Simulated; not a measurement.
**InGa2N3: interstitial Cu**

What does interstitial Cu do to the electrons of InGa2N3 (Cmc2_1 host)? The defect is relaxed in a supercell and its densities are compared with the perfect crystal's.

Method: DFT PBE, scalar-relativistic, plane waves, PAW.

## 1. The system as given

Symmetry: Cmc2_1, No. 36, orthorhombic system. Conventional cell: a = 10.009 Å, b = 5.773 Å, c = 5.390 Å, α = 90.00°, β = 90.00°, γ = 90.00°. In (site symmetry m) is surrounded by 4 N at 2.18 to 2.19 Å. Ga (site symmetry 1) has 4 N at 1.97 to 1.98 Å in its first shell of neighbours. Around N (site symmetry 1) lie 3 Ga at 1.97 to 1.98 Å and 1 In at 2.18 Å. Around N (site symmetry m) lie 2 Ga at 1.97 Å and 2 In at 2.18 to 2.19 Å.

Structure file:

```cif
data_structure
_symmetry_space_group_name_H-M 'Cmc2_1'
_symmetry_Int_Tables_number 36
_cell_length_a 10.0087
_cell_length_b 5.7730
_cell_length_c 5.3903
_cell_angle_alpha 90.000
_cell_angle_beta 90.000
_cell_angle_gamma 90.000
_cell_volume 311.45
loop_
_atom_site_label
_atom_site_type_symbol
_atom_site_symmetry_multiplicity
_atom_site_Wyckoff_symbol
_atom_site_fract_x
_atom_site_fract_y
_atom_site_fract_z
_atom_site_occupancy
In1 In 4 a 0.50000 0.82527 0.01030 1
Ga1 Ga 8 b 0.17047 0.83662 0.00742 1
N1 N 8 b 0.18025 0.84657 0.64112 1
N2 N 4 a 0.00000 0.30745 0.60461 1
```

The runs take a perfect supercell of 48 atoms; the defect goes to fractional position (0.167, 0.750, 0.250).

## 2. The perfect supercell

File input.yaml:

```yaml
crystal:
  lattice:
    - [5.004341, 2.886521, 5.390303]
    - [5.004341, -2.886521, -5.390303]
    - [-5.004341, 8.659562, -5.390303]
  atoms:
    - { symbol: In, position: [0.834792, 0.005152, 0.839943] }
    - { symbol: In, position: [0.084791, 0.505152, 0.589944] }
    - { symbol: In, position: [0.334791, 0.005152, 0.339944] }
    - { symbol: In, position: [0.584791, 0.505152, 0.089944] }
    - { symbol: In, position: [0.535057, 0.255152, 0.790208] }
    - { symbol: In, position: [0.035057, 0.255152, 0.290208] }
    - { symbol: In, position: [0.785057, 0.755152, 0.540208] }
    - { symbol: In, position: [0.285057, 0.755152, 0.040208] }
    - { symbol: Ga, position: [0.750306, 0.174183, 0.583547] }
    - { symbol: Ga, position: [0.500305, 0.674182, 0.833547] }
    - { symbol: Ga, position: [0.250305, 0.174182, 0.083547] }
    - { symbol: Ga, position: [0.000305, 0.674182, 0.333547] }
    - { symbol: Ga, position: [0.159365, 0.333242, 0.833547] }
    - { symbol: Ga, position: [0.409366, 0.833243, 0.583547] }
    - { symbol: Ga, position: [0.659366, 0.333243, 0.333547] }
    - { symbol: Ga, position: [0.909365, 0.833242, 0.083547] }
    - { symbol: Ga, position: [0.870982, 0.583242, 0.795165] }
    - { symbol: Ga, position: [0.120983, 0.083242, 0.545165] }
    - { symbol: Ga, position: [0.370983, 0.583243, 0.295165] }
    - { symbol: Ga, position: [0.620984, 0.083243, 0.045165] }
    - { symbol: Ga, position: [0.211922, 0.924182, 0.795165] }
    - { symbol: Ga, position: [0.461923, 0.424182, 0.545165] }
    - { symbol: Ga, position: [0.711923, 0.924182, 0.295165] }
    - { symbol: Ga, position: [0.961923, 0.424182, 0.045165] }
    - { symbol: "N", position: [0.346685, 0.00081, 0.986993] }
    - { symbol: "N", position: [0.846686, 0.000811, 0.486993] }
    - { symbol: "N", position: [0.596686, 0.500811, 0.736993] }
    - { symbol: "N", position: [0.096686, 0.500811, 0.236993] }
    - { symbol: "N", position: [0.986181, 0.640306, 0.986993] }
    - { symbol: "N", position: [0.236181, 0.140306, 0.736993] }
    - { symbol: "N", position: [0.486182, 0.640306, 0.486993] }
    - { symbol: "N", position: [0.736181, 0.140306, 0.236993] }
    - { symbol: "N", position: [0.957755, 0.390307, 0.708566] }
    - { symbol: "N", position: [0.707754, 0.890306, 0.958566] }
    - { symbol: "N", position: [0.457755, 0.390306, 0.208566] }
    - { symbol: "N", position: [0.207754, 0.890306, 0.458566] }
    - { symbol: "N", position: [0.068259, 0.250811, 0.958566] }
    - { symbol: "N", position: [0.318258, 0.75081, 0.708566] }
    - { symbol: "N", position: [0.568259, 0.250811, 0.458566] }
    - { symbol: "N", position: [0.818259, 0.75081, 0.208566] }
    - { symbol: "N", position: [0.695126, 0.302306, 0.99743] }
    - { symbol: "N", position: [0.195126, 0.302306, 0.49743] }
    - { symbol: "N", position: [0.945126, 0.802306, 0.74743] }
    - { symbol: "N", position: [0.445125, 0.802306, 0.24743] }
    - { symbol: "N", position: [0.62757, 0.052306, 0.679875] }
    - { symbol: "N", position: [0.377571, 0.552306, 0.929875] }
    - { symbol: "N", position: [0.12757, 0.052306, 0.179875] }
    - { symbol: "N", position: [0.877571, 0.552306, 0.429875] }
basis:
  ecutwfc: 420
  fft_grid_basis: typed
kpoints:
  mp_grid: { grid: [2, 2, 2] }
hamiltonian:
  xc: pbe
  pseudopotentials: { kind: paw }
scf:
  occupations: { method: gaussian, width: 0.05 }
output:
  forces: true
  stress: false
  eigenvalues: true
  bader: false
  write_density: true
  volumetric_format: npy
```

Started as:

```sh
$ dft run input.yaml --threads 8 --pin off --max-ram 16384MiB --backend cpu --events-out ev --progress --plain --runs-dir out
```

Output, shortened:

```text
Warning: the atoms were moved onto the symmetric positions of the space group found under crystal.symmetry.tolerance 1.0e-5 (fractional; no operation is sought that the atoms, as they stand in a round, miss by more than twice it, and no atom is moved by as much as it), and the run uses [...]
Warning: RAYON_NUM_THREADS=8 ignored (pool sized by the plan → 8); use --threads N
[...]
Pseudopotentials: kind: paw
Pseudopotential: In, paw, valence charge 13, recommended cutoff 420 eV (normal), In.paw
Pseudopotential: Ga, paw, valence charge 13, recommended cutoff 420 eV (normal), Ga.paw
Pseudopotential: N, paw, valence charge 5, recommended cutoff 420 eV (normal), N.paw
Functional definition: PBE
[...]
Crystal: 48 atoms, lattice volume = 622.909 Å³
[...]
SCF iter   1: F=—  HF=-114538.974429 eV  |F-HF|=—  |Δ(HF+E_count)|=         —  Δρ=1.65e-3  dr2=1.30e-2  ethr=1.77e-3  ⟨swp⟩=6.2  Hψ=5848  notcnv=0  defer=2
[...]
SCF iter   7: F=-114538.977252 eV  HF=-114538.977252 eV  |F-HF|=5.70e-9  |Δ(HF+E_count)|=   2.81e-7  Δρ=1.45e-6  dr2=1.52e-8  ethr=2.31e-11  ⟨swp⟩=8.8  Hψ=5736  notcnv=0
[...]
SCF converged after 7 iterations
Free energy (F): -114538.977252 eV
[...]
E sigma→0 (E₀):  -114538.977252 eV
Fermi energy:    9.802340 eV
[...]
--- Forces (eV/Å), atoms counted from 1 ---
  atom   1  In     0.00000000     0.00202013     0.00173533
  atom   2  In     0.00000000     0.00202013     0.00173533
  atom   3  In     0.00000000     0.00202013     0.00173533
  atom   4  In    -0.00000000     0.00202013     0.00173533
  atom   5  In     0.00000000    -0.00255526     0.00163887
  atom   6  In     0.00000000    -0.00255526     0.00163887
  atom   7  In    -0.00000000    -0.00255526     0.00163887
  atom   8  In     0.00000000    -0.00255526     0.00163887
[...]
--- Band table (eV; the first three rows and the last of 6) ---
[...]
```

Wall time 4.7 s (8 threads of Intel Xeon 6975P-C (Granite Rapids), shared host); peak memory 4.5 GiB.

## 3. Relaxing the defect cell

Atoms within 3.2 Å of the site are nudged at random by about 0.03 Å, and the nearest get small starting moments, so that symmetry and spin can break.

File input.yaml:

```yaml
crystal:
  lattice:
    - [5.004341, 2.886521, 5.390303]
    - [5.004341, -2.886521, -5.390303]
    - [-5.004341, 8.659562, -5.390303]
  atoms:
    - { symbol: In, position: [0.834792, 0.005152, 0.839943] }
    - { symbol: In, position: [0.084791, 0.505152, 0.589944] }
    - { symbol: In, position: [0.3358217854, 0.0046830755, 0.3417209436], spin: 0.5 }
    - { symbol: In, position: [0.584791, 0.505152, 0.089944] }
    - { symbol: In, position: [0.535057, 0.255152, 0.790208] }
    - { symbol: In, position: [0.035057, 0.255152, 0.290208] }
    - { symbol: In, position: [0.785057, 0.755152, 0.540208] }
    - { symbol: In, position: [0.2814978672, 0.758873928, 0.0404920028] }
    - { symbol: Ga, position: [0.750306, 0.174183, 0.583547] }
    - { symbol: Ga, position: [0.500305, 0.674182, 0.833547] }
    - { symbol: Ga, position: [0.250305, 0.174182, 0.083547] }
    - { symbol: Ga, position: [0.0042997874, 0.6678341069, 0.3343404351], spin: 0.5 }
    - { symbol: Ga, position: [0.159365, 0.333242, 0.833547] }
    - { symbol: Ga, position: [0.409366, 0.833243, 0.583547] }
    - { symbol: Ga, position: [0.659366, 0.333243, 0.333547] }
    - { symbol: Ga, position: [0.9150808325, 0.833433956, 0.08810018] }
    - { symbol: Ga, position: [0.870982, 0.583242, 0.795165] }
    - { symbol: Ga, position: [0.120983, 0.083242, 0.545165] }
    - { symbol: Ga, position: [0.3702018232, 0.5898559012, 0.2957925016] }
    - { symbol: Ga, position: [0.620984, 0.083243, 0.045165] }
    - { symbol: Ga, position: [0.211922, 0.924182, 0.795165] }
    - { symbol: Ga, position: [0.461923, 0.424182, 0.545165] }
    - { symbol: Ga, position: [0.711923, 0.924182, 0.295165] }
    - { symbol: Ga, position: [0.9657287545, 0.42121679, 0.0471117799] }
    - { symbol: "N", position: [0.346685, 0.00081, 0.986993] }
    - { symbol: "N", position: [0.846686, 0.000811, 0.486993] }
    - { symbol: "N", position: [0.596686, 0.500811, 0.736993] }
    - { symbol: "N", position: [0.1006155651, 0.5058890184, 0.23418688], spin: 0.5 }
    - { symbol: "N", position: [0.9877025261, 0.6402025029, 0.9853087409] }
    - { symbol: "N", position: [0.236181, 0.140306, 0.736993] }
    - { symbol: "N", position: [0.486182, 0.640306, 0.486993] }
    - { symbol: "N", position: [0.736181, 0.140306, 0.236993] }
    - { symbol: "N", position: [0.957755, 0.390307, 0.708566] }
    - { symbol: "N", position: [0.707754, 0.890306, 0.958566] }
    - { symbol: "N", position: [0.457755, 0.390306, 0.208566] }
    - { symbol: "N", position: [0.2007010744, 0.88602181, 0.4528493536] }
    - { symbol: "N", position: [0.068259, 0.250811, 0.958566] }
    - { symbol: "N", position: [0.318258, 0.75081, 0.708566] }
    - { symbol: "N", position: [0.568259, 0.250811, 0.458566] }
    - { symbol: "N", position: [0.8179826903, 0.7549653731, 0.2101382229] }
    - { symbol: "N", position: [0.695126, 0.302306, 0.99743] }
    - { symbol: "N", position: [0.195126, 0.302306, 0.49743] }
    - { symbol: "N", position: [0.945126, 0.802306, 0.74743] }
    - { symbol: "N", position: [0.4444809437, 0.7974188171, 0.2482255822] }
    - { symbol: "N", position: [0.62757, 0.052306, 0.679875] }
    - { symbol: "N", position: [0.377571, 0.552306, 0.929875] }
    - { symbol: "N", position: [0.1295152856, 0.0464080923, 0.1826202934] }
    - { symbol: "N", position: [0.877571, 0.552306, 0.429875] }
    - { symbol: Cu, position: [0.165193511, 0.7521764138, 0.2546099203], spin: 0.5 }
magnetization:
  spin_polarized: true
basis:
  ecutwfc: 420
  fft_grid_basis: typed
kpoints:
  mp_grid: { grid: [2, 2, 2] }
hamiltonian:
  xc: pbe
  pseudopotentials: { kind: paw }
scf:
  occupations: { method: gaussian, width: 0.05 }
output:
  forces: true
  stress: false
  eigenvalues: false
  bader: false
  write_density: false
  volumetric_format: npy
  populations: true
relax:
  adjacent_minimum: "off"
  max_steps: 30
  f_tol: 0.05
```

Started as:

```sh
$ dft run input.yaml --threads 8 --pin off --max-ram 16384MiB --backend cpu --events-out ev --progress --plain --runs-dir out
```

Output:

```text
settings of this run that can trade accuracy for cost: output.eigenvalues: false. Do not mix this run's numbers with those of runs without the same settings; the input reference describes each key
Warning: RAYON_NUM_THREADS=8 ignored (pool sized by the plan → 8); use --threads N
Engine: dft, x86_64-unknown-linux-gnu
[... 4 set-up lines as earlier in the session ...]
Pseudopotential: Cu, paw, valence charge 19, recommended cutoff 420 eV (normal), Cu.paw
[... 1 set-up line as earlier in the session ...]
  parameter kappa = 0.804
  parameter beta = 0.06672455060314922
  exchange = pbe_x(kappa = kappa, mu = beta*pi^2/3)
  correlation = pbe_c(beta = beta)
Crystal: 49 atoms, lattice volume = 622.909 Å³
Basis set: ecut = 420 eV, 12117 PW (Γ), exchange–correlation on 108×108×160 points (8 copies of the dense FFT grid, shifted against one another)
Bands: 276, of which v1, the nominal top of the filled ones, is band 226 counted from 1 (225 counted from 0)
Symmetry: 1 space group operations
Space group: P1 (ITA 1), of the structure as read, at distance tolerance 8.5e-5 Å
Magnetic group: BNS 1.1 (UNI 1), of the structure as read, at distance tolerance 8.5e-5 Å
k-points: 8
Non-local potential: In, projectors of the file, l = 0: 2, l = 1: 2, l = 2: 2, l = 3: 2
Non-local potential: Ga, projectors of the file, l = 0: 2, l = 1: 2, l = 2: 3, l = 3: 1
Non-local potential: N, projectors of the file, l = 0: 2, l = 1: 2, l = 2: 1
Non-local potential: Cu, projectors of the file, l = 0: 3, l = 1: 2, l = 2: 3, l = 3: 1
PAW form: soft (Blöchl's): semilocal exchange-correlation on the pseudo side does not see the compensation charge
PAW one-centre angular grid: In, 590 points (default); XC on 64 Gauss nodes
PAW one-centre angular grid: Ga, 590 points (default); XC on 64 Gauss nodes
PAW one-centre angular grid: N, 110 points (default); XC on 64 Gauss nodes
PAW one-centre angular grid: Cu, 590 points (default); XC on 64 Gauss nodes
Initial density: superposition of atomic densities (chi_scale 0.1, normalization cell, long waves kept (reshape's long-wave potential 0.19 eV rms))
Starting moments: Σ|m| = 2 μB on 4 of 49 sites
Initial wavefunctions: pseudopotential atomic-orbital guess
Functional: x = pbe(κ = 0.804, μ = 0.2195149727645171), c = pbe(β = 0.06672455060314922)
SCF iter   1: F=—  HF=-121169.587018 eV  |F-HF|=—  |Δ(HF+E_count)|=         —  Δρ=4.81e-2 (↑4.61e-2 ↓4.81e-2)  dr2=5.49e1  dr2_m=1.23e0  M=0.353 μB ∫|m|=0.428 μB  β_m=0.30  ethr=3.10e-3  ⟨swp⟩=5.9  Hψ=15371  notcnv=0  defer=28
preconditioner: auto → Kerker (q_TF=auto, 2.585 Å⁻¹)  [metal: Δε(μ)=0.041 eV  Ē_g=15.920 eV  σ=0.050 eV  W_gap=0.42  n_scr=180 (ndim 8)  ℏωp=31.3 eV  f_vac=0.000  D(μ)=8.03/eV (n_scr^D=32)]
spin=Collinear: Kerker preconditioning applied to the charge; magnetization (m = ρ↑ − ρ↓) channel mixes plain (no charge-response kernel on spin).
SCF iter   2: F=—  HF=-121160.456383 eV  |F-HF|=—  |Δ(HF+E_count)|=    9.13e0  Δρ=3.06e-2 (↑2.87e-2 ↓3.06e-2)  dr2=2.07e1  dr2_m=6.33e-1  M=0.287 μB ∫|m|=0.349 μB  β_m=0.30  ethr=3.10e-3  ⟨swp⟩=2.0  Hψ=5904  notcnv=0  defer=693
SCF iter   3: F=—  HF=-121155.904843 eV  |F-HF|=—  |Δ(HF+E_count)|=    4.55e0  Δρ=1.52e-2 (↑1.49e-2 ↓1.52e-2)  dr2=3.05e0  dr2_m=3.29e-1  M=0.189 μB ∫|m|=0.248 μB  β_m=0.30  ethr=3.10e-3  ⟨swp⟩=2.6  Hψ=7407  notcnv=0  defer=693
SCF iter   4: F=—  HF=-121155.424170 eV  |F-HF|=—  |Δ(HF+E_count)|=   4.81e-1  Δρ=6.85e-3 (↑6.08e-3 ↓6.85e-3)  dr2=4.12e-1  dr2_m=1.70e-1  M=0.152 μB ∫|m|=0.201 μB  β_m=0.30  ethr=6.77e-4  ⟨swp⟩=2.0  Hψ=5182  notcnv=0  defer=708
SCF iter   5: F=—  HF=-121155.464838 eV  |F-HF|=—  |Δ(HF+E_count)|=   4.07e-2  Δρ=4.93e-3 (↑4.90e-3 ↓4.93e-3)  dr2=2.16e-1  dr2_m=8.84e-2  M=0.129 μB ∫|m|=0.170 μB  β_m=0.30  ethr=9.14e-5  ⟨swp⟩=2.0  Hψ=4086  notcnv=0  defer=708
[... 120 lines left out ...]
    - { symbol: Ga, position: [0.6208384960131176, 0.08631214566297263, 0.046566460169189555] }
    - { symbol: Ga, position: [0.2121122520471624, 0.9261170317329523, 0.7938814156019582] }
    - { symbol: Ga, position: [0.4642162936365053, 0.427290900402611, 0.5493552115447082] }
    - { symbol: Ga, position: [0.7108974683219179, 0.926438221444961, 0.2979951791914827] }
    - { symbol: Ga, position: [0.951800062294482, 0.40820909035738434, 0.039118420697163536] }
    - { symbol: N, position: [0.34725435040055375, 0.008290124483869343, 0.9857543134026474] }
    - { symbol: N, position: [0.8463601631358489, 0.002805254027832327, 0.4890356697292402] }
    - { symbol: N, position: [0.6001867021822023, 0.501309376583156, 0.7388606123841958] }
    - { symbol: N, position: [0.09427657560413139, 0.4957333858944033, 0.2401726463917615] }
    - { symbol: N, position: [0.9806353171102997, 0.6374048452485663, 0.9863652571204315] }
    - { symbol: N, position: [0.2361286221736085, 0.14150024630547223, 0.7378703624318854] }
    - { symbol: N, position: [0.4887237750001485, 0.6423258151637514, 0.4921620057584756] }
    - { symbol: N, position: [0.7340892874708033, 0.1400466581270645, 0.23803608047604097] }
    - { symbol: N, position: [0.9601891624340558, 0.3910571001065828, 0.7107596628126621] }
    - { symbol: N, position: [0.7039869492882133, 0.892497341328298, 0.9582154358119392] }
    - { symbol: N, position: [0.4591694188317439, 0.38711451140253195, 0.21012950688808354] }
    - { symbol: N, position: [0.20750514706247913, 0.8930423436357229, 0.46338514179435064] }
    - { symbol: N, position: [0.06772256504671448, 0.24741249207418636, 0.9580857426326086] }
    - { symbol: N, position: [0.3193805176337903, 0.7514026610081417, 0.710374158789522] }
    - { symbol: N, position: [0.5741292541296265, 0.25763835854090256, 0.4637350814871678] }
    - { symbol: N, position: [0.8157171752845868, 0.7524816482925497, 0.21130146442739767] }
    - { symbol: N, position: [0.6902971614536844, 0.3018417734978853, 0.9977432388766586] }
    - { symbol: N, position: [0.1974278526263877, 0.3034903693644155, 0.5002108527759493] }
    - { symbol: N, position: [0.9470863925535412, 0.8027777502074711, 0.7488139003523104] }
    - { symbol: N, position: [0.44625026425729597, 0.7998925963825034, 0.24999839638818466] }
    - { symbol: N, position: [0.6277477678506841, 0.05400835249838102, 0.6817824136998948] }
    - { symbol: N, position: [0.3823061096010589, 0.5463127377684249, 0.927101898662276] }
    - { symbol: N, position: [0.1252181006778704, 0.056065429972913354, 0.18238878707867442] }
    - { symbol: N, position: [0.8772413893226938, 0.5529255451997138, 0.4337404574719824] }
    - { symbol: Cu, position: [0.15709462328415527, 0.7151427605248875, 0.18154671957294502] }
--- Löwdin populations: 49 sites ---
  site symbol       q [e]    m [muB]
     0     In     12.0572     0.0000
     1     In     12.0547     0.0000
     2     In     12.1427     0.0000
     3     In     12.0496     0.0000
     4     In     12.0441     0.0000
     5     In     12.0639     0.0000
     6     In     12.0547     0.0000
     7     In     12.1595    -0.0000
     8     Ga     12.2772     0.0000
     9     Ga     12.2793     0.0000
    10     Ga     12.2711     0.0000
    11     Ga     12.3425     0.0000
    12     Ga     12.2699     0.0000
    13     Ga     12.2770    -0.0000
    14     Ga     12.2770     0.0000
    15     Ga     12.3500     0.0000
    16     Ga     12.2804     0.0000
    17     Ga     12.2808     0.0000
    18     Ga     12.3249    -0.0000
    19     Ga     12.2760     0.0000
    20     Ga     12.2784     0.0000
    21     Ga     12.2764     0.0000
    22     Ga     12.2863    -0.0000
    23     Ga     12.3334     0.0000
    24      N      5.7562     0.0000
    25      N      5.7571     0.0000
    26      N      5.7588     0.0000
    27      N      5.8040    -0.0000
    28      N      5.7832     0.0000
    29      N      5.7596     0.0000
    30      N      5.7571     0.0000
    31      N      5.7581     0.0000
    32      N      5.7588     0.0000
    33      N      5.7532     0.0000
    34      N      5.7582     0.0000
    35      N      5.7536     0.0000
    36      N      5.7570     0.0000
    37      N      5.7575     0.0000
    38      N      5.7554    -0.0000
    39      N      5.7546     0.0000
    40      N      5.7909     0.0000
    41      N      5.7901     0.0000
    42      N      5.7898    -0.0000
    43      N      5.8096     0.0000
    44      N      5.7885     0.0000
    45      N      5.7900     0.0000
    46      N      5.7829    -0.0000
    47      N      5.7859     0.0000
    48     Cu     18.1850     0.0000
  spilling = 0.002212 (of n_electrons = 451.000000)
settings of this run that can trade accuracy for cost: output.eigenvalues: false. Do not mix this run's numbers with those of runs without the same settings; the input reference describes each key
```

It took 1.8 min on 8 threads of Intel Xeon 6975P-C (Granite Rapids), shared host; peak memory 6.8 GiB.

| step | energy from step 1 (eV) | largest force component (eV/Å) |
| --- | --- | --- |
| 1 | 0.000 | 9.895 |
| 2 | -2.948 | 3.213 |
| 3 | -3.967 | 1.283 |
| 4 | -4.285 | 0.674 |
| 5 | -4.429 | 0.205 |
| 6 | -4.447 | 0.201 |
| 7 | -4.455 | 0.022 |
| 8 | -4.455 | 0.022 |

(Part 1 of 4 ends here.)
